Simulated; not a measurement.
# ThGe: a line through an energy map

One line of a two-coordinate grid on ThGe (Fm-3m, No. 225; 2 atoms in the cell): amplitude of mode 5 (160 cm⁻¹) is varied, at amplitude of mode 4 (160 cm⁻¹) = −0.207 Å.

Computed with an electronic-structure code (DFT PBEsol, scalar-relativistic, plane waves, PAW, unless a step's input says otherwise).

## (1) The structure to begin with

The structure is cubic, space group Fm-3m (No. 225). Conventional cell: a = 6.013 Å, b = 6.013 Å, c = 6.013 Å, α = 90.00°, β = 90.00°, γ = 90.00°. Around Th (site symmetry m-3m) lie 6 Ge at 3.01 Å. Ge (site symmetry m-3m) is surrounded by 6 Th at 3.01 Å.

Coordinates:

```xyz
2
Lattice="0.0000 3.0066 3.0066 3.0066 0.0000 3.0066 3.0066 3.0066 0.0000" Properties=species:S:1:pos:R:3 pbc="T T T"
Th    3.0066    3.0066    3.0066
Ge    0.0000    0.0000    0.0000
```

This cell was relaxed beforehand with the same method: volume 27.18 Å³/atom, gap on the mesh none (metal).

## (2) What is varied

The energy is mapped over two normal modes frozen in (zone-centre modes of the cell shown).

- amplitude of mode 4 (160 cm⁻¹), largest displacement: 11 values from −0.259 to 0.259 Å
- amplitude of mode 5 (160 cm⁻¹), largest displacement: 11 values from −0.259 to 0.259 Å

Nothing else is relaxed (the cell and all other modes fixed). Energies count from the relaxed high-symmetry cell. Points are written as (first, second).

The modes come from a phonon run on the reference cell, made beforehand.

The patterns, per unit of each coordinate (Å):

```csv
atom,x1,y1,z1,x2,y2,z2
Th1,-0.313,0.000,0.000,0.000,-0.313,0.000
Ge2,1.000,0.000,0.000,0.000,1.000,0.000
```

## (3) Grid point (−0.207 Å, −0.207 Å)

Input file input.yaml:

```yaml
crystal:
  lattice:
    - [0.0, 3.006562314, 3.006562314]
    - [3.006562314, 0.0, 3.006562314]
    - [3.006562314, 3.006562314, 0.0]
  atoms:
    - { symbol: Th, position: [0.5, 0.5, 0.5215713355] }
    - { symbol: Ge, position: [0.0, 0.0, -0.0689159174] }
basis:
  ecutwfc: 420
kpoints:
  mp_grid: { grid: [14, 14, 14] }
hamiltonian:
  xc: pbesol
scf:
  occupations: { method: gaussian, width: 0.15 }
output:
  forces: true
  stress: true
  eigenvalues: true
```

Run with:

```console
$ dft run input.yaml --threads 2 --pin off --max-ram 5120MiB --backend cpu --events-out ev --progress --plain --runs-dir out
```

What it wrote (excerpt; [...] marks lines left out):

```text
Warning: RAYON_NUM_THREADS=2 ignored (pool sized by the plan → 2); use --threads N
[...]
Pseudopotentials: kind: paw
Pseudopotential: Th, paw, valence charge 12, recommended cutoff 420 eV (normal), Th.paw
Pseudopotential: Ge, paw, valence charge 14, recommended cutoff 420 eV (normal), Ge.paw
Functional definition: PBEsol
[...]
Crystal: 2 atoms, lattice volume = 54.355 Å³
Basis set: ecut = 420 eV, 1067 PW (Γ), exchange–correlation on 60×60×60 points (8 copies of the dense FFT grid, shifted against one another)
Bands: 17, of which v1, the nominal top of the filled ones, is band 13 counted from 1 (12 counted from 0)
Symmetry: 4 space group operations
Space group: Imm2 (ITA 44), of the structure as read, at distance tolerance 3.8e-5 Å
k-points: 428 of 2744 (time reversal used)
[...]
SCF iter   1: F=—  HF=-17310.735398 eV  |F-HF|=—  |Δ(HF+E_count)|=         —  Δρ=2.58e-3  dr2=2.18e-3  ethr=1.77e-3  ⟨swp⟩=4.0  Hψ=29582  notcnv=0
[...]
SCF iter   6: F=-17310.734558 eV  HF=-17310.734558 eV  |F-HF|=5.76e-9  |Δ(HF+E_count)|=   4.40e-7  Δρ=1.39e-5  dr2=8.26e-8  ethr=3.85e-10  ⟨swp⟩=6.7  Hψ=34595  notcnv=0
[...]
SCF converged after 6 iterations
Free energy (F): -17310.734558 eV
[...]
E sigma→0 (E₀):  -17310.732911 eV
Entropy (-TS):   -0.003294 eV (-1.647 meV/atom)
Fermi energy:    12.378617 eV
[...]
--- Forces (eV/Å), atoms counted from 1 ---
  atom   1  Th    -1.59244158    -1.59244158     0.00000000
  atom   2  Ge     1.59245206     1.59245206     0.00000000
[...]
--- Stress (GPa, compression-positive) ---
        6.361649      -3.009051      -0.000000
       -3.009051       6.361649       0.000000
        0.000000       0.000000      -1.735237
  P = ⅓ Tr σ = 3.6627 GPa (36.627 kbar)
--- Band table (eV; the first three rows and the last of 428) ---
  k-point 0: bands = ["-27.1319", "-11.0656", "-11.0402", "-11.0193", "-11.0132", "-11.0053", "-4.8400", "-4.8191", "-4.7846", "3.3404", "11.7593", "11.8496", "12.0906", "13.0880", "13.4967", "13.5520", "13.8385"]
[...]
```

Run time: 17 s. Hardware: 2 threads of Arm Neoverse V1, shared host; peak memory 0.69 GiB.

Energy on the map's scale: 0.407 eV.

## (4) The run at (−0.207 Å, −0.155 Å)

Changes to input.yaml since step 3:

```diff
@@ -6,4 +6,4 @@
   atoms:
-    - { symbol: Th, position: [0.5, 0.5, 0.5215713355] }
-    - { symbol: Ge, position: [0.0, 0.0, -0.0689159174] }
+    - { symbol: Th, position: [0.4973035831, 0.5026964169, 0.5188749186] }
+    - { symbol: Ge, position: [0.0086144897, -0.0086144897, -0.0603014277] }
 basis:
```

Run with:

```console
$ dft run input.yaml --threads 2 --pin off --max-ram 5120MiB --backend cpu --events-out ev --progress --plain --runs-dir out
```

What it wrote (excerpt; [...] marks lines left out):

```text
Warning: RAYON_NUM_THREADS=2 ignored (pool sized by the plan → 2); use --threads N
[...]
[... 4 set-up lines as earlier in the session ...]
[...]
Crystal: 2 atoms, lattice volume = 54.355 Å³
Basis set: ecut = 420 eV, 1067 PW (Γ), exchange–correlation on 60×60×60 points (8 copies of the dense FFT grid, shifted against one another)
Bands: 17, of which v1, the nominal top of the filled ones, is band 13 counted from 1 (12 counted from 0)
Symmetry: 2 space group operations
Space group: Cm (ITA 8), of the structure as read, at distance tolerance 3.8e-5 Å
k-points: 744 of 2744 (time reversal used)
[...]
SCF iter   1: F=—  HF=-17310.825430 eV  |F-HF|=—  |Δ(HF+E_count)|=         —  Δρ=2.46e-3  dr2=2.03e-3  ethr=1.77e-3  ⟨swp⟩=4.0  Hψ=51388  notcnv=0
[...]
SCF iter   6: F=-17310.824630 eV  HF=-17310.824630 eV  |F-HF|=6.95e-9  |Δ(HF+E_count)|=   3.63e-7  Δρ=1.34e-5  dr2=7.88e-8  ethr=3.85e-10  ⟨swp⟩=6.6  Hψ=59686  notcnv=0
[...]
SCF converged after 6 iterations
Free energy (F): -17310.824630 eV
[...]
E sigma→0 (E₀):  -17310.822723 eV
Entropy (-TS):   -0.003814 eV (-1.907 meV/atom)
Fermi energy:    12.347798 eV
[...]
--- Forces (eV/Å), atoms counted from 1 ---
  atom   1  Th    -1.67447435    -1.07478501     0.00000000
  atom   2  Ge     1.67448908     1.07479393     0.00000000
[...]
--- Stress (GPa, compression-positive) ---
        6.812399      -2.270134       0.000000
       -2.270135       3.203384       0.000000
        0.000000       0.000000      -1.406062
  P = ⅓ Tr σ = 2.8699 GPa (28.699 kbar)
--- Band table (eV; the first three rows and the last of 744) ---
  k-point 0: bands = ["-27.1395", "-11.0580", "-11.0348", "-11.0133", "-11.0103", "-11.0006", "-4.8408", "-4.8111", "-4.7901", "3.3338", "11.8626", "11.9287", "12.1365", "13.1037", "13.4499", "13.4895", "13.8361"]
[...]
```

It took 30 s on 2 threads of Arm Neoverse V1, shared host; peak memory 0.95 GiB.

On the map this point reads 0.317 eV.

## (5) Point (−0.207 Å, −0.104 Å)

Changes to input.yaml since step 4:

```diff
@@ -6,4 +6,4 @@
   atoms:
-    - { symbol: Th, position: [0.4973035831, 0.5026964169, 0.5188749186] }
-    - { symbol: Ge, position: [0.0086144897, -0.0086144897, -0.0603014277] }
+    - { symbol: Th, position: [0.4946071661, 0.5053928339, 0.5161785016] }
+    - { symbol: Ge, position: [0.0172289793, -0.0172289793, -0.051686938] }
 basis:
```

Run with:

```console
$ dft run input.yaml --threads 2 --pin off --max-ram 5120MiB --backend cpu --events-out ev --progress --plain --runs-dir out
```

What it wrote (excerpt; [...] marks lines left out):

```text
Warning: RAYON_NUM_THREADS=2 ignored (pool sized by the plan → 2); use --threads N
[...]
[... 4 set-up lines as earlier in the session ...]
[...]
Crystal: 2 atoms, lattice volume = 54.355 Å³
Basis set: ecut = 420 eV, 1067 PW (Γ), exchange–correlation on 60×60×60 points (8 copies of the dense FFT grid, shifted against one another)
Bands: 17, of which v1, the nominal top of the filled ones, is band 13 counted from 1 (12 counted from 0)
[... 2 set-up lines as earlier in the session ...]
k-points: 744 of 2744 (time reversal used)
[...]
SCF iter   1: F=—  HF=-17310.883824 eV  |F-HF|=—  |Δ(HF+E_count)|=         —  Δρ=2.35e-3  dr2=1.91e-3  ethr=1.77e-3  ⟨swp⟩=4.0  Hψ=51371  notcnv=0
[...]
SCF iter   6: F=-17310.883038 eV  HF=-17310.883038 eV  |F-HF|=5.68e-9  |Δ(HF+E_count)|=   3.28e-7  Δρ=1.25e-5  dr2=7.12e-8  ethr=3.85e-10  ⟨swp⟩=6.5  Hψ=59311  notcnv=0
[...]
SCF converged after 6 iterations
Free energy (F): -17310.883038 eV
[...]
E sigma→0 (E₀):  -17310.880782 eV
Entropy (-TS):   -0.004513 eV (-2.257 meV/atom)
Fermi energy:    12.316682 eV
[...]
--- Forces (eV/Å), atoms counted from 1 ---
  atom   1  Th    -1.73124368    -0.65717115     0.00000000
  atom   2  Ge     1.73126170     0.65717646     0.00000000
[...]
--- Stress (GPa, compression-positive) ---
        7.151238      -1.533191       0.000000
       -1.533193       0.947557       0.000000
        0.000000       0.000000      -1.126343
  P = ⅓ Tr σ = 2.3242 GPa (23.242 kbar)
--- Band table (eV; the first three rows and the last of 744) ---
  k-point 0: bands = ["-27.1452", "-11.0579", "-11.0317", "-11.0122", "-11.0113", "-10.9994", "-4.8468", "-4.8018", "-4.7931", "3.3288", "11.9489", "11.9875", "12.1621", "13.1230", "13.4138", "13.4360", "13.8341"]
[...]
```

Run time: 29 s. Hardware: 2 threads of Arm Neoverse V1, shared host; peak memory 0.95 GiB.

Energy on the map's scale: 0.259 eV.

## (6) Again, with lower_state_search off

Changes to input.yaml since step 5:

```diff
@@ -16,5 +16,6 @@
   occupations: { method: gaussian, width: 0.15 }
+  lower_state_search: "off"
 output:
   forces: true
+  eigenvalues: true
   stress: true
-  eigenvalues: true
```

Run with:

```console
$ dft run input.yaml --threads 2 --pin off --max-ram 5120MiB --backend cpu --events-out ev --progress --plain --runs-dir out
```

What it wrote (excerpt; [...] marks lines left out):

```text
Warning: RAYON_NUM_THREADS=2 ignored (pool sized by the plan → 2); use --threads N
[...]
[... 4 set-up lines as earlier in the session ...]
[...]
Crystal: 2 atoms, lattice volume = 54.355 Å³
Basis set: ecut = 420 eV, 1067 PW (Γ), exchange–correlation on 60×60×60 points (8 copies of the dense FFT grid, shifted against one another)
Bands: 17, of which v1, the nominal top of the filled ones, is band 13 counted from 1 (12 counted from 0)
[... 2 set-up lines as earlier in the session ...]
k-points: 744 of 2744 (time reversal used)
[...]
SCF iter   1: F=—  HF=-17310.883824 eV  |F-HF|=—  |Δ(HF+E_count)|=         —  Δρ=2.35e-3  dr2=1.91e-3  ethr=1.77e-3  ⟨swp⟩=4.0  Hψ=51371  notcnv=0
[...]
SCF iter   6: F=-17310.883038 eV  HF=-17310.883038 eV  |F-HF|=5.68e-9  |Δ(HF+E_count)|=   3.28e-7  Δρ=1.25e-5  dr2=7.12e-8  ethr=3.85e-10  ⟨swp⟩=6.5  Hψ=59311  notcnv=0
[...]
SCF converged after 6 iterations
Free energy (F): -17310.883038 eV
[...]
E sigma→0 (E₀):  -17310.880782 eV
Entropy (-TS):   -0.004513 eV (-2.257 meV/atom)
Fermi energy:    12.316682 eV
[...]
--- Forces (eV/Å), atoms counted from 1 ---
  atom   1  Th    -1.73124368    -0.65717115     0.00000000
  atom   2  Ge     1.73126170     0.65717646     0.00000000
[...]
--- Stress (GPa, compression-positive) ---
        7.151238      -1.533191       0.000000
       -1.533193       0.947557       0.000000
        0.000000       0.000000      -1.126343
  P = ⅓ Tr σ = 2.3242 GPa (23.242 kbar)
--- Band table (eV; the first three rows and the last of 744) ---
  k-point 0: bands = ["-27.1452", "-11.0579", "-11.0317", "-11.0122", "-11.0113", "-10.9994", "-4.8468", "-4.8018", "-4.7931", "3.3288", "11.9489", "11.9875", "12.1621", "13.1230", "13.4138", "13.4360", "13.8341"]
[...]
```

Wall time 31 s (2 threads of Arm Neoverse V1, shared host); peak memory 0.94 GiB.

| run | ending | energy change | pressure (GPa) | gap (eV) | force (eV/Å) | cycles | time |
| --- | --- | --- | --- | --- | --- | --- | --- |
| step 5 | converged | 0 | 2.3 | 0.00 | 1.85 | 6 | 29 s |
| variant | converged | 0.0 meV/atom | 2.3 | 0.00 | 1.85 | 6 | 31 s |

The changed input (search for lower states) leaves the energy the same to the digits printed. Cost: the same number of cycles.

## (7) Point (−0.207 Å, −0.052 Å)

Changes to input.yaml since step 5:

```diff
@@ -6,4 +6,4 @@
   atoms:
-    - { symbol: Th, position: [0.4946071661, 0.5053928339, 0.5161785016] }
-    - { symbol: Ge, position: [0.0172289793, -0.0172289793, -0.051686938] }
+    - { symbol: Th, position: [0.4919107492, 0.5080892508, 0.5134820847] }
+    - { symbol: Ge, position: [0.025843469, -0.025843469, -0.0430724484] }
 basis:
```

Run with:

```console
$ dft run input.yaml --threads 2 --pin off --max-ram 5120MiB --backend cpu --events-out ev --progress --plain --runs-dir out
```

What it wrote (excerpt; [...] marks lines left out):

```text
Warning: RAYON_NUM_THREADS=2 ignored (pool sized by the plan → 2); use --threads N
[...]
[... 4 set-up lines as earlier in the session ...]
[...]
Crystal: 2 atoms, lattice volume = 54.355 Å³
Basis set: ecut = 420 eV, 1067 PW (Γ), exchange–correlation on 60×60×60 points (8 copies of the dense FFT grid, shifted against one another)
Bands: 17, of which v1, the nominal top of the filled ones, is band 13 counted from 1 (12 counted from 0)
[... 2 set-up lines as earlier in the session ...]
k-points: 744 of 2744 (time reversal used)
[...]
SCF iter   1: F=—  HF=-17310.916410 eV  |F-HF|=—  |Δ(HF+E_count)|=         —  Δρ=2.27e-3  dr2=1.84e-3  ethr=1.77e-3  ⟨swp⟩=4.0  Hψ=51310  notcnv=0
[...]
SCF iter   6: F=-17310.915639 eV  HF=-17310.915639 eV  |F-HF|=3.91e-9  |Δ(HF+E_count)|=   2.37e-7  Δρ=1.13e-5  dr2=6.19e-8  ethr=3.85e-10  ⟨swp⟩=6.4  Hψ=58698  notcnv=0
[...]
SCF converged after 6 iterations
Free energy (F): -17310.915639 eV
[...]
E sigma→0 (E₀):  -17310.913093 eV
Entropy (-TS):   -0.005092 eV (-2.546 meV/atom)
Fermi energy:    12.299079 eV
[...]
--- Forces (eV/Å), atoms counted from 1 ---
  atom   1  Th    -1.76420186    -0.31038289     0.00000000
  atom   2  Ge     1.76422107     0.31038542     0.00000000
[...]
--- Stress (GPa, compression-positive) ---
        7.362465      -0.777727       0.000000
       -0.777728      -0.408743       0.000000
        0.000000       0.000000      -0.931613
  P = ⅓ Tr σ = 2.0074 GPa (20.074 kbar)
--- Band table (eV; the first three rows and the last of 744) ---
  k-point 0: bands = ["-27.1488", "-11.0599", "-11.0305", "-11.0132", "-11.0130", "-10.9998", "-4.8514", "-4.7964", "-4.7945", "3.3256", "12.0114", "12.0239", "12.1685", "13.1407", "13.3909", "13.3976", "13.8327"]
[...]
```

It took 30 s on 2 threads of Arm Neoverse V1, shared host; peak memory 0.95 GiB.

That is 0.226 eV from the zero.

## (8) Grid point (−0.207 Å, 0.000 Å)

Changes to input.yaml since step 7:

```diff
@@ -6,4 +6,4 @@
   atoms:
-    - { symbol: Th, position: [0.4919107492, 0.5080892508, 0.5134820847] }
-    - { symbol: Ge, position: [0.025843469, -0.025843469, -0.0430724484] }
+    - { symbol: Th, position: [0.4892143322, 0.5107856678, 0.5107856678] }
+    - { symbol: Ge, position: [0.0344579587, -0.0344579587, -0.0344579587] }
 basis:
```

Run with:

```console
$ dft run input.yaml --threads 2 --pin off --max-ram 5120MiB --backend cpu --events-out ev --progress --plain --runs-dir out
```

What it wrote (excerpt; [...] marks lines left out):

```text
Warning: RAYON_NUM_THREADS=2 ignored (pool sized by the plan → 2); use --threads N
[...]
[... 4 set-up lines as earlier in the session ...]
[...]
Crystal: 2 atoms, lattice volume = 54.355 Å³
Basis set: ecut = 420 eV, 1067 PW (Γ), exchange–correlation on 60×60×60 points (8 copies of the dense FFT grid, shifted against one another)
Bands: 17, of which v1, the nominal top of the filled ones, is band 13 counted from 1 (12 counted from 0)
Symmetry: 8 space group operations
Space group: I4mm (ITA 107), of the structure as read, at distance tolerance 3.8e-5 Å
k-points: 244 of 2744 (time reversal used)
[...]
SCF iter   1: F=—  HF=-17310.926872 eV  |F-HF|=—  |Δ(HF+E_count)|=         —  Δρ=2.24e-3  dr2=1.81e-3  ethr=1.77e-3  ⟨swp⟩=4.0  Hψ=16831  notcnv=0
[...]
SCF iter   6: F=-17310.926089 eV  HF=-17310.926089 eV  |F-HF|=2.43e-9  |Δ(HF+E_count)|=   2.75e-7  Δρ=1.09e-5  dr2=5.82e-8  ethr=3.85e-10  ⟨swp⟩=6.4  Hψ=19255  notcnv=0
[...]
SCF converged after 6 iterations
Free energy (F): -17310.926089 eV
[...]
E sigma→0 (E₀):  -17310.923429 eV
Entropy (-TS):   -0.005320 eV (-2.660 meV/atom)
Fermi energy:    12.294430 eV
[...]
--- Forces (eV/Å), atoms counted from 1 ---
  atom   1  Th    -1.77484699     0.00000000     0.00000000
  atom   2  Ge     1.77486689     0.00000000     0.00000000
[...]
--- Stress (GPa, compression-positive) ---
        7.436157       0.000000       0.000000
        0.000000      -0.861799      -0.000000
        0.000000      -0.000000      -0.861799
  P = ⅓ Tr σ = 1.9042 GPa (19.042 kbar)
--- Band table (eV; the first three rows and the last of 244) ---
  k-point 0: bands = ["-27.1501", "-11.0608", "-11.0302", "-11.0137", "-11.0137", "-11.0000", "-4.8530", "-4.7948", "-4.7948", "3.3245", "12.0362", "12.0362", "12.1670", "13.1483", "13.3830", "13.3830", "13.8322"]
[...]
```

It took 9.7 s on 2 threads of Arm Neoverse V1, shared host; peak memory 0.53 GiB.

Energy on the map's scale: 0.216 eV.

## (9) What came out

```
amplitude of mode 5 (160 cm⁻¹), largest displacement (Å)  step  energy (eV)  slope (eV per Å)  pressure (GPa)  largest force on an atom (eV/Å)
                                                  −0.259     –        0.537             −2.93            4.73                             2.68
                                                  −0.207     3        0.407             −2.09            3.66                             2.25
                                                  −0.155     4        0.317             −1.41            2.87                             1.99
                                                  −0.104     5        0.259             −0.86            2.32                             1.85
                                                  −0.052     7        0.226             −0.41            2.01                             1.79
                                                   0.000     8        0.216              0.00            1.90                             1.77
                                                   0.052     –        0.226              0.41            2.01                             1.79
                                                   0.104     –        0.259              0.86            2.32                             1.85
                                                   0.155     –        0.317              1.41            2.87                             1.99
                                                   0.207     –        0.407              2.09            3.66                             2.25
                                                   0.259     –        0.537              2.93            4.73                             2.68
```

Energies count from the relaxed high-symmetry cell. Rows without a step come from runs not printed here or follow by symmetry. Slopes come from the forces and the stress, not from differences of energies.

| run | outcome |
| --- | --- |
| step 6, run with lower_state_search off (against step 5) | 0.0 meV/atom |

What this shows: Along the line the energy is lowest at 0.000 Å, 0.216 eV from the zero. A fit to energies and slopes at the lowest point and its two neighbours puts the minimum at 0.0000 Å, with a curvature of about 7.7 eV per Å². The highest point, at −0.259 Å, lies 0.321 eV above the lowest. This is one cut through a surface in two coordinates; the map's lowest point lies off it. With the other coordinates free, the energies away from the reference would be the same or lower. These runs have no spin-orbit coupling; with Th it would split and shift bands.
